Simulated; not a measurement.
# InGaP2: scans of the energy surface

The task, for InGaP2: break the symmetry and see whether a relaxation comes back.

Program: an electronic-structure code. Level of theory: DFT PBEsol, scalar-relativistic, plane waves, PAW. These are calculated values, not measurements.

2 further runs of the same task are left out: 2 set aside as unsound or not needed.

**1. The structure to begin with**

The structure is trigonal, space group R3m (No. 160). The conventional cell has a = 3.999 Å, b = 3.999 Å, c = 19.686 Å, α = 90.00°, β = 90.00°, γ = 120.00°. In (site symmetry 3m) has 4 P at 2.49 to 2.54 Å as nearest neighbours. Around Ga (site symmetry 3m) lie 4 P at 2.35 to 2.42 Å. P (site symmetry 3m) has 1 Ga at 2.35 Å and 3 In at 2.49 Å as nearest neighbours. P (site symmetry 3m) has 3 Ga at 2.42 Å and 1 In at 2.54 Å as nearest neighbours.

Structure file:

```cif
data_structure
_symmetry_space_group_name_H-M 'R3m:H'
_symmetry_Int_Tables_number 160
_cell_length_a 3.9990
_cell_length_b 3.9990
_cell_length_c 19.6856
_cell_angle_alpha 90.000
_cell_angle_beta 90.000
_cell_angle_gamma 120.000
_cell_volume 272.64
loop_
_atom_site_label
_atom_site_type_symbol
_atom_site_symmetry_multiplicity
_atom_site_Wyckoff_symbol
_atom_site_fract_x
_atom_site_fract_y
_atom_site_fract_z
_atom_site_occupancy
In1 In 3 a 0.33333 0.66667 0.16595 1
Ga1 Ga 3 a 0.66667 0.33333 0.33327 1
P1 P 3 a 0.66667 0.33333 0.21397 1
P2 P 3 a 0.33333 0.66667 0.03681 1
```

It goes back to an entry of the Materials Project, which need not be the stable form.

It is built from the cell relaxed beforehand with the same method (22.72 Å³/atom).

**2. Zero of the scan**

Input file input.yaml:

```yaml
crystal:
  lattice:
    - [-3.9989998871, 0.0, 0.0]
    - [0.0, 6.926470984, 0.0]
    - [1.9994999436, -1.1544118307, -6.5618686752]
  atoms:
    - { symbol: In, position: [0.2489310614, 0.7496436871, 0.4978621227] }
    - { symbol: In, position: [0.7489310614, 0.2496436871, 0.4978621227] }
    - { symbol: Ga, position: [0.9999040761, 0.9999680254, 0.9998081522] }
    - { symbol: Ga, position: [0.4999040761, 0.4999680254, 0.9998081522] }
    - { symbol: P, position: [0.8209552903, 0.9403184301, 0.6419105806] }
    - { symbol: P, position: [0.3209552903, 0.4403184301, 0.6419105806] }
    - { symbol: P, position: [0.0552110722, 0.6850703574, 0.1104221444] }
    - { symbol: P, position: [0.5552110722, 0.1850703574, 0.1104221444] }
basis:
  ecutwfc: 420
kpoints:
  mp_grid: { grid: [8, 4, 8] }
hamiltonian:
  xc: pbesol
scf:
  occupations: { method: gaussian, width: 0.05 }
output:
  forces: true
  stress: true
  eigenvalues: true
  write_density: true
  write_potential: true
  elf: true
  volumetric_format: npy
```

Command:

```bash
$ dft run input.yaml --threads 1 --pin off --max-ram 2560MiB --backend cpu --events-out ev --progress --plain --runs-dir out
```

The program printed (excerpt; [...] marks lines left out):

```text
Warning: RAYON_NUM_THREADS=1 ignored (pool sized by the plan → 1); use --threads N
[...]
Pseudopotentials: kind: paw
Pseudopotential: In, paw, valence charge 13, recommended cutoff 420 eV (normal), In.paw
Pseudopotential: Ga, paw, valence charge 13, recommended cutoff 420 eV (normal), Ga.paw
Pseudopotential: P, paw, valence charge 5, recommended cutoff 420 eV (normal), P.paw
Functional definition: PBEsol
[...]
Crystal: 8 atoms, lattice volume = 181.757 Å³
Basis set: ecut = 420 eV, 3555 PW (Γ), exchange–correlation on 54×96×96 points (8 copies of the dense FFT grid, shifted against one another)
Bands: 44, of which v1, the nominal top of the filled ones, is band 36 counted from 1 (35 counted from 0)
[...]
E sigma→0 (E₀):  -21499.556423 eV
Fermi energy:    7.377526 eV
[...]
--- Forces (eV/Å), atoms counted from 1 ---
  atom   1  In    -0.00000000    -0.00045947     0.00095979
  atom   2  In    -0.00000000    -0.00045947     0.00095979
  atom   3  Ga     0.00000000    -0.00107585    -0.00096393
  atom   4  Ga     0.00000000    -0.00107585    -0.00096393
  atom   5  P      0.00000000     0.00066011    -0.00015212
  atom   6  P      0.00000000     0.00066011    -0.00015212
  atom   7  P     -0.00000000     0.00087491     0.00014853
  atom   8  P     -0.00000000     0.00087491     0.00014853
[...]
--- Stress (GPa, compression-positive) ---
       -0.001852      -0.000000       0.000000
       -0.000000      -0.013377       0.001890
        0.000000       0.001890      -0.023720
  P = ⅓ Tr σ = -0.0130 GPa (-0.130 kbar)
--- Band table (eV; the first three rows and the last of 78) ---
[...]
```

Wall time 2 min (1 thread of AMD EPYC 7R43 (Zen 3), shared host); peak memory 0.72 GiB.

Density in a lattice plane of the grid's cell (edges 4.00 and 6.93 Å, at 0.110 of the third edge), which holds P.

Values in e/Å³, 12 rows by 6 columns:
```
0.36 0.28 0.10 0.04 0.05 0.14
0.50 0.40 0.11 0.03 0.04 0.18
0.57 0.62 0.24 0.06 0.09 0.39
0.21 0.54 0.40 0.17 0.20 0.59
0.62 0.61 0.39 0.50 0.41 0.46
0.19 0.19 0.25 0.81 0.51 0.20
0.04 0.05 0.14 0.37 0.29 0.10
0.03 0.04 0.19 0.51 0.40 0.11
0.06 0.09 0.39 0.58 0.62 0.24
0.17 0.20 0.59 0.20 0.53 0.40
0.49 0.40 0.46 0.64 0.62 0.39
0.83 0.52 0.20 0.18 0.18 0.25
```
Columns run along the first of these edges and rows up along the second, over one cell in 6 and 12 even steps from the bottom left corner. Atoms in the plane (fractional): P at (0.06, 0.69), P at (0.56, 0.19).

ELF in the same plane.

Ten even steps from ' ' (0.00) to '@' (0.88):
```
::::::::--::::::::::::::::::
++++====--..        ..::====
@@@@%%##++::        ..--**%%
@@@@@@%%##==..      ::++##@@
==--++####**--....::==##%%##
    ..##%%%%++::::--**%%%%==
    --@@@@%%++----==##@@@@**
##++%%@@@@##--::::--++%%@@@@
%%%%%%%%##==--::::::--**%%%%
********==--::::::::::==++**
::::::::::::::::::::::--::::
      ..::--==========--..  
      ..--**%%@@@@%%##++::  
    ..::++##@@@@@@@@%%##==..
....::==##%%##====++####**--
::::--**%%%%==      **%%%%++
--::==**@@@@**    --@@@@%%++
::::--++%%@@@@**++%%@@@@##==
::::::--**%%%%%%%%%%%%##==--
::::::::--++**********==--::
```
Columns run along the first of these edges and rows up along the second, over one cell in 14 and 20 even steps from the bottom left corner. Atoms in the plane (fractional): P at (0.06, 0.69), P at (0.56, 0.19).

Both are smooth fields of the valence electrons: close to the nuclei they are not physical.

Maxima of ELF outside the ion cores: 0.91 on the P–Ga line, 0.9 Å from P; 0.91 in the shell around P, 0.7 Å from P; 0.90 on the P–In line, 0.8 Å from P.

The cell is repeated 2 times, 8 atoms in all. Reference values: F = -21499.5564 eV; pressure -0.01 GPa; largest force 0.001 eV/Å; gap on the mesh 0.66 eV.

**3. Breaking the symmetry**

Cell sheared at random, sigma 0.06, atoms nudged by 0.01 Å. Displacements in the unstrained cell, with the mean shift removed:

```csv
atom,ux (Å),uy (Å),uz (Å)
In1,0.004,-0.005,-0.003
In2,-0.002,-0.002,0.005
Ga3,-0.003,-0.007,-0.013
Ga4,-0.005,0.011,-0.002
P5,-0.012,0.005,0.016
P6,-0.003,-0.013,-0.001
P7,0.026,0.015,0.007
P8,-0.005,-0.005,-0.009
```

Strain (xx, yy, zz, yz, xz, xy; engineering shear): (-0.0448, 0.0374, 0.0074, -0.0562, 0.0294, 0.0826).

**4. Single point of the disturbed structure**

Input file input.yaml:

```yaml
crystal:
  lattice:
    - [-3.8198244057, -0.1652534134, -0.0588010357]
    - [0.2862273082, 7.1853829794, -0.1946746988]
    - [1.7657223589, -0.9305099003, -6.5487442442]
  atoms:
    - { symbol: In, position: [0.2480659738, 0.7489466048, 0.4983459047] }
    - { symbol: In, position: [0.7490078726, 0.249233351, 0.4970257269] }
    - { symbol: Ga, position: [1.0016559114, 0.9993477126, 1.0018569255] }
    - { symbol: Ga, position: [0.5012609812, 0.5016684654, 1.000082739] }
    - { symbol: P, position: [0.8227186563, 0.9405962874, 0.639446274] }
    - { symbol: P, position: [0.3219028702, 0.4385345303, 0.6420833271] }
    - { symbol: P, position: [0.048217845, 0.6870854391, 0.109377052] }
    - { symbol: P, position: [0.5571728895, 0.1845886094, 0.1117880505] }
basis:
  ecutwfc: 420
kpoints:
  mp_grid: { grid: [8, 4, 8] }
hamiltonian:
  xc: pbesol
scf:
  occupations: { method: gaussian, width: 0.05 }
output:
  forces: true
  stress: true
  eigenvalues: true
```

Command:

```bash
$ dft run input.yaml --threads 1 --pin off --max-ram 2560MiB --backend cpu --events-out ev --progress --plain --runs-dir out
```

The program printed (excerpt; [...] marks lines left out):

```text
Warning: RAYON_NUM_THREADS=1 ignored (pool sized by the plan → 1); use --threads N
[...]
[... 5 set-up lines as earlier in the session ...]
[...]
Crystal: 8 atoms, lattice volume = 180.943 Å³
[...]
  atom   5  P     -0.42518080     0.32632065    -0.41572597
  atom   6  P     -0.53689143     0.49363839    -0.20241967
  atom   7  P     -0.59760285     0.07484200    -0.25006207
  atom   8  P     -0.30843232     0.26528336    -0.00887288
[...]
--- Stress (GPa, compression-positive) ---
        5.168987      -3.962198       1.228637
       -3.962198      -2.386841       0.533047
        1.228637       0.533047      -1.413587
  P = ⅓ Tr σ = 0.4562 GPa (4.562 kbar)
--- Band table (eV; the first three rows and the last of 132) ---
[...]
```

Wall time 1.8 min (1 thread of AMD EPYC 7R43 (Zen 3), shared host); peak memory 0.96 GiB.

**5. The reference: the undisturbed cell on the scan's mesh**

Input file input.yaml:

```yaml
crystal:
  lattice:
    - [1.9994999436, -3.463235492, 0.0]
    - [3.9989998871, 0.0, 0.0]
    - [1.9994999436, -1.1544118307, 13.1237373503]
  atoms:
    - { symbol: In, position: [0.7496436871, 0.7496436871, 0.7510689386] }
    - { symbol: In, position: [0.2496436871, 0.2496436871, 0.2510689386] }
    - { symbol: Ga, position: [0.9999680254, 0.9999680254, 9.59239e-05] }
    - { symbol: Ga, position: [0.4999680254, 0.4999680254, 0.5000959239] }
    - { symbol: P, position: [0.9403184301, 0.9403184301, 0.1790447097] }
    - { symbol: P, position: [0.4403184301, 0.4403184301, 0.6790447097] }
    - { symbol: P, position: [0.6850703574, 0.6850703574, 0.9447889278] }
    - { symbol: P, position: [0.1850703574, 0.1850703574, 0.4447889278] }
basis:
  ecutwfc: 420
kpoints:
  mp_grid: { grid: [6, 6, 8] }
hamiltonian:
  xc: pbesol
scf:
  occupations: { method: gaussian, width: 0.05 }
output:
  forces: true
  stress: true
  eigenvalues: true
```

Command:

```bash
$ dft run input.yaml --threads 1 --pin off --max-ram 2560MiB --backend cpu --events-out ev --progress --plain --runs-dir out
```

The program printed:

```text
Warning: crystal.symmetry: narrowed to the stabiliser of the k-point mesh — unitary ops 12 → 4; excluded 8 operations that carry a point of the 6×6×8 mesh (shift [0, 0, 0]) off the mesh (the run samples exactly the mesh kpoints.mp_grid names, as under crystal.symmetry.detect: false, and its converged state has the mesh's symmetry, not the crystal's; ε∞, the Born charges and the force constants of a linear response (`dielectric:` by the response, `phonons.method: dfpt`) are averaged over those of the crystal's operations that the state keeps within a tolerance, where `mesh_tensors`, `unaveraged_element` or `gamma_mean_max_change_ev_ang2` stands beside them; a row that `dielectric.field_direction` solves alone is averaged likewise, with nothing beside; a Γ-centred mesh of equal divisions is mapped onto itself by every operation and keeps the whole group, as does a half-shifted one under kpoints.further_shifts: images)
Warning: RAYON_NUM_THREADS=1 ignored (pool sized by the plan → 1); use --threads N
Engine: dft, x86_64-unknown-linux-gnu
[... 5 set-up lines as earlier in the session ...]
  exchange = pbesol_x
  correlation = pbesol_c
Crystal: 8 atoms, lattice volume = 181.757 Å³
Basis set: ecut = 420 eV, 3571 PW (Γ), exchange–correlation on 54×54×180 points (8 copies of the dense FFT grid, shifted against one another)
Bands: 44, of which v1, the nominal top of the filled ones, is band 36 counted from 1 (35 counted from 0)
Symmetry: 4 space group operations
k-points: 89 of 288 (time reversal used)
Non-local potential: In, projectors of the file, l = 0: 2, l = 1: 2, l = 2: 2, l = 3: 2
Non-local potential: Ga, projectors of the file, l = 0: 2, l = 1: 2, l = 2: 3, l = 3: 1
Non-local potential: P, projectors of the file, l = 0: 2, l = 1: 2, l = 2: 2
PAW form: soft (Blöchl's): semilocal exchange-correlation on the pseudo side does not see the compensation charge
PAW frozen core: In, regenerated for the run's functional, and the local potential with it (the file was generated under x = pbe(κ = 0.804, μ = 0.2195149727645171), c = pbe(β = 0.06672455060314922))
PAW frozen core: Ga, regenerated for the run's functional, and the local potential with it (the file was generated under x = pbe(κ = 0.804, μ = 0.2195149727645171), c = pbe(β = 0.06672455060314922))
PAW frozen core: P, regenerated for the run's functional, and the local potential with it (the file was generated under x = pbe(κ = 0.804, μ = 0.2195149727645171), c = pbe(β = 0.06672455060314922))
PAW one-centre angular grid: In, 590 points (default); XC on 64 Gauss nodes
PAW one-centre angular grid: Ga, 590 points (default); XC on 64 Gauss nodes
PAW one-centre angular grid: P, 110 points (default); XC on 64 Gauss nodes
Initial density: superposition of atomic densities (neutral atoms: chi_scale 0, normalization atom), corrected by the library's trained network
Initial wavefunctions: pseudopotential atomic-orbital guess
Functional: x = pbesol(κ = 0.804, μ = 0.12345679012345678), c = pbesol(β = 0.046)
SCF iter   1: F=—  HF=-21499.555961 eV  |F-HF|=—  |Δ(HF+E_count)|=         —  Δρ=4.95e-3  dr2=7.20e-2  ethr=1.77e-3  ⟨swp⟩=8.6  Hψ=18549  notcnv=0
preconditioner: auto → Resta (q_TF=auto, 2.338 Å⁻¹)  ε∞=4.0  [insulator: Δε(μ)=0.657 eV  Ē_g=13.471 eV  σ=0.050 eV  W_gap=1.00  n_scr=44 (ndim 8)  ℏωp=23.4 eV  f_vac=0.015  D(μ)=0.00/eV (n_scr^D=0)  ε∞_Penn≈4.0]
SCF iter   2: F=—  HF=-21499.531577 eV  |F-HF|=—  |Δ(HF+E_count)|=   2.44e-2  Δρ=2.17e-3  dr2=1.36e-2  ethr=1.00e-4  ⟨swp⟩=2.0  Hψ=5823  notcnv=0  defer=221
SCF iter   3: F=—  HF=-21499.528702 eV  |F-HF|=—  |Δ(HF+E_count)|=   2.87e-3  Δρ=7.04e-4  dr2=9.34e-4  ethr=1.89e-5  ⟨swp⟩=2.0  Hψ=6870  notcnv=0  defer=65
automatic band count: iteration 3 solves 42 bands in place of 44: the levels show a gap, and the empty bands left out lie too high to hold charge; the band table lists the bands solved (type scf.n_extra_bands for more)
SCF iter   4: F=—  HF=-21499.528472 eV  |F-HF|=—  |Δ(HF+E_count)|=   2.29e-4  Δρ=3.22e-4  dr2=3.10e-4  ethr=1.30e-6  ⟨swp⟩=2.0  Hψ=6842  notcnv=0  defer=65
SCF iter   5: F=—  HF=-21499.528543 eV  |F-HF|=—  |Δ(HF+E_count)|=   7.09e-5  Δρ=1.21e-4  dr2=4.45e-5  ethr=4.31e-7  ⟨swp⟩=2.0  Hψ=6792  notcnv=0  defer=65
SCF iter   6: F=—  HF=-21499.528594 eV  |F-HF|=—  |Δ(HF+E_count)|=   5.07e-5  Δρ=2.87e-5  dr2=1.94e-6  ethr=6.18e-8  ⟨swp⟩=2.0  Hψ=6651  notcnv=0  defer=65
SCF iter   7: F=-21499.528596 eV  HF=-21499.528596 eV  |F-HF|=7.46e-8  |Δ(HF+E_count)|=   2.28e-6  Δρ=5.80e-6  dr2=7.68e-8  ethr=1.39e-10  ⟨swp⟩=9.0  Hψ=18989  notcnv=0
SCF 1 converged in 7 iterations: F = -21499.528596 eV  dr2 = 7.68e-8
SCF converged after 7 iterations
Free energy (F): -21499.528596 eV
Harris-Foulkes:  -21499.528596 eV  (|F-HF|=7.46e-8)
Internal energy: -21499.528596 eV  (E = F + TS)
E sigma→0 (E₀):  -21499.528596 eV
Fermi energy:    7.380599 eV
--- Per-component energies (eV) ---
  E_band       = -229.154745
  E_kinetic    = 999.129926
  E_local      = -7235.858484  (includes V_loc(G=0)·N_el)
  E_nonlocal   = 1726.255341
  E_hartree    = 3151.182178
  E_xc         = -807.170305
  E_vxc        = -557.863861  (∫ρ·V_xc dr)
  E_paw        = -14286.381134  (= ΣΔE_a)
  E_vpaw       = -1463.191872  (= ΣTr[D̂ρ^β])
  E_aug_tail   = -0.000157  (compensation charges beyond the density's cutoff)
  E_ewald      = -5049.068107
  E_core_change = 2.382145  (= ΣΔE_core)
  E_smearing   = -0.000000  (= −TS)
  E_closure    = -0.000000  (closes the sum)
  Σ components = -21499.528596   (vs F -21499.528596, Δ=0.00e0)
--- Forces (eV/Å), atoms counted from 1 ---
  atom   1  In    -0.00000107     0.00000062    -0.00140052
  atom   2  In    -0.00000107     0.00000062    -0.00140052
  atom   3  Ga     0.00000015    -0.00000009    -0.00234370
  atom   4  Ga     0.00000015    -0.00000009    -0.00234370
  atom   5  P      0.00000100    -0.00000058     0.00071220
  atom   6  P      0.00000100    -0.00000058     0.00071220
  atom   7  P     -0.00000007     0.00000004     0.00302550
  atom   8  P     -0.00000007     0.00000004     0.00302550
  max |Σ_I F_I| component: 1.31e-5 eV/Å
--- Stress (GPa, compression-positive) ---
        0.034546       0.000007      -0.000006
        0.000007       0.034554       0.000004
       -0.000006       0.000004      -0.090079
  P = ⅓ Tr σ = -0.0070 GPa (-0.070 kbar)
--- Band table (eV; the first three rows and the last of 89) ---
  k-point 0: bands = ["-7.7493", "-7.7467", "-7.6831", "-7.6831", "-7.6822", "-7.6822", "-7.6168", "-7.6168", "-7.6160", "-7.6160", "-7.2438", "-7.2359", "-7.1657", "-7.1657", "-7.1643", "-7.1643", "-7.0074", "-7.0074", "-7.0069", "-7.0069", "-5.0671", "-4.4913", "-4.1614", "-3.1367", "0.6715", "3.0457", "3.3443", "5.7966", "5.7966", "6.0111", "6.0111", "6.6573", "6.6573", "6.8278", "7.0517", "7.0517", "7.7067", "8.2080", "8.6922", "9.4195", "10.7632", "10.7632"]
  k-point 1: bands = ["-7.7492", "-7.7468", "-7.6830", "-7.6830", "-7.6822", "-7.6822", "-7.6167", "-7.6167", "-7.6161", "-7.6161", "-7.2435", "-7.2362", "-7.1656", "-7.1656", "-7.1643", "-7.1643", "-7.0074", "-7.0074", "-7.0070", "-7.0070", "-5.0554", "-4.5552", "-4.0835", "-3.1697", "0.7265", "2.6906", "3.7192", "5.8025", "5.8025", "5.9990", "5.9990", "6.6422", "6.6756", "6.6756", "7.0382", "7.0382", "7.8058", "8.2023", "8.7474", "9.4166", "10.7821", "10.7821"]
  k-point 2: bands = ["-7.7489", "-7.7471", "-7.6829", "-7.6829", "-7.6823", "-7.6823", "-7.6167", "-7.6167", "-7.6161", "-7.6161", "-7.2427", "-7.2371", "-7.1655", "-7.1655", "-7.1645", "-7.1645", "-7.0074", "-7.0074", "-7.0070", "-7.0070", "-5.0204", "-4.6710", "-3.9267", "-3.2629", "0.8853", "2.2458", "4.2237", "5.8202", "5.8202", "5.9676", "5.9676", "6.2431", "6.7250", "6.7250", "6.9994", "6.9994", "7.9536", "8.1853", "8.8991", "9.4016", "10.8357", "10.8357"]
  k-point 88: bands = ["-7.7546", "-7.7546", "-7.7090", "-7.7090", "-7.6581", "-7.6581", "-7.6299", "-7.6299", "-7.6087", "-7.6087", "-7.3251", "-7.3251", "-7.1262", "-7.1262", "-7.1032", "-7.1032", "-7.0414", "-7.0414", "-6.9774", "-6.9774", "-3.1146", "-3.1146", "-2.5210", "-2.5210", "0.6393", "0.6393", "1.2395", "1.2395", "3.9864", "3.9864", "4.5321", "4.5321", "4.9413", "4.9413", "5.7154", "5.7154", "8.6491", "8.6491", "9.3950", "9.3950", "9.7517", "9.7517"]
```

Run time: 74 s. Hardware: 1 thread of AMD EPYC 7R43 (Zen 3), shared host; peak memory 0.76 GiB.

The cell is repeated 2 times, 8 atoms in all. The reference gives a free energy of -21499.5286 eV, pressure -0.01 GPa, largest force 0.003 eV/Å and gap on the mesh 0.66 eV.

**6. Breaking the symmetry**

A zone-boundary wave of random shape, sigma 0.15 Å. Displacements in the unstrained cell, with the mean shift removed:

| atom | ux (Å) | uy (Å) | uz (Å) |
| --- | --- | --- | --- |
| In1 | 0.050 | 0.131 | 0.013 |
| In2 | -0.050 | -0.131 | -0.013 |
| Ga3 | 0.152 | -0.032 | 0.059 |
| Ga4 | -0.152 | 0.032 | -0.059 |
| P5 | 0.214 | -0.019 | 0.074 |
| P6 | -0.214 | 0.019 | -0.074 |
| P7 | -0.048 | 0.162 | -0.094 |
| P8 | 0.048 | -0.162 | 0.094 |

**7. The disturbed cell, one point**

Input file input.yaml:

```yaml
crystal:
  lattice:
    - [1.9994999436, -3.463235492, 0.0]
    - [3.9989998871, 0.0, 0.0]
    - [1.9994999436, -1.1544118307, 13.1237373503]
  atoms:
    - { symbol: In, position: [0.7114894722, 0.780819914, 0.7520235069] }
    - { symbol: In, position: [0.2877979021, 0.2184674602, 0.2501143703] }
    - { symbol: Ga, position: [1.0075897298, 1.0319812849, 0.0045784106] }
    - { symbol: Ga, position: [0.492346321, 0.4679547659, 0.4956134372] }
    - { symbol: P, position: [0.9438418583, 0.9891795717, 0.1846762332] }
    - { symbol: P, position: [0.4367950019, 0.3914572885, 0.6734131862] }
    - { symbol: P, position: [0.6405383779, 0.6988204334, 0.9376330338] }
    - { symbol: P, position: [0.2296023369, 0.1713202814, 0.4519448218] }
basis:
  ecutwfc: 420
kpoints:
  mp_grid: { grid: [6, 6, 8] }
hamiltonian:
  xc: pbesol
scf:
  occupations: { method: gaussian, width: 0.05 }
output:
  forces: true
  stress: true
  eigenvalues: true
```

Command:

```bash
$ dft run input.yaml --threads 1 --pin off --max-ram 2560MiB --backend cpu --events-out ev --progress --plain --runs-dir out
```

The program printed (excerpt; [...] marks lines left out):

```text
Warning: RAYON_NUM_THREADS=1 ignored (pool sized by the plan → 1); use --threads N
[...]
[... 5 set-up lines as earlier in the session ...]
[...]
Crystal: 8 atoms, lattice volume = 181.757 Å³
[...]
  atom   5  P     -2.10255329    -0.40380795    -1.16596338
  atom   6  P      2.81291093     1.43217097    -0.14162240
  atom   7  P      0.64124277    -1.21485242     1.16250964
  atom   8  P     -2.93931743     1.96091782    -1.71986727
[...]
--- Stress (GPa, compression-positive) ---
        4.538035      -1.704834       0.062193
       -1.704834       2.866730      -1.112707
        0.062194      -1.112707       1.521390
  P = ⅓ Tr σ = 2.9754 GPa (29.754 kbar)
--- Band table (eV; the first three rows and the last of 148) ---
[...]
```

Run time: 1.9 min. Hardware: 1 thread of AMD EPYC 7R43 (Zen 3), shared host; peak memory 1 GiB.

[end of part 1 of 3]
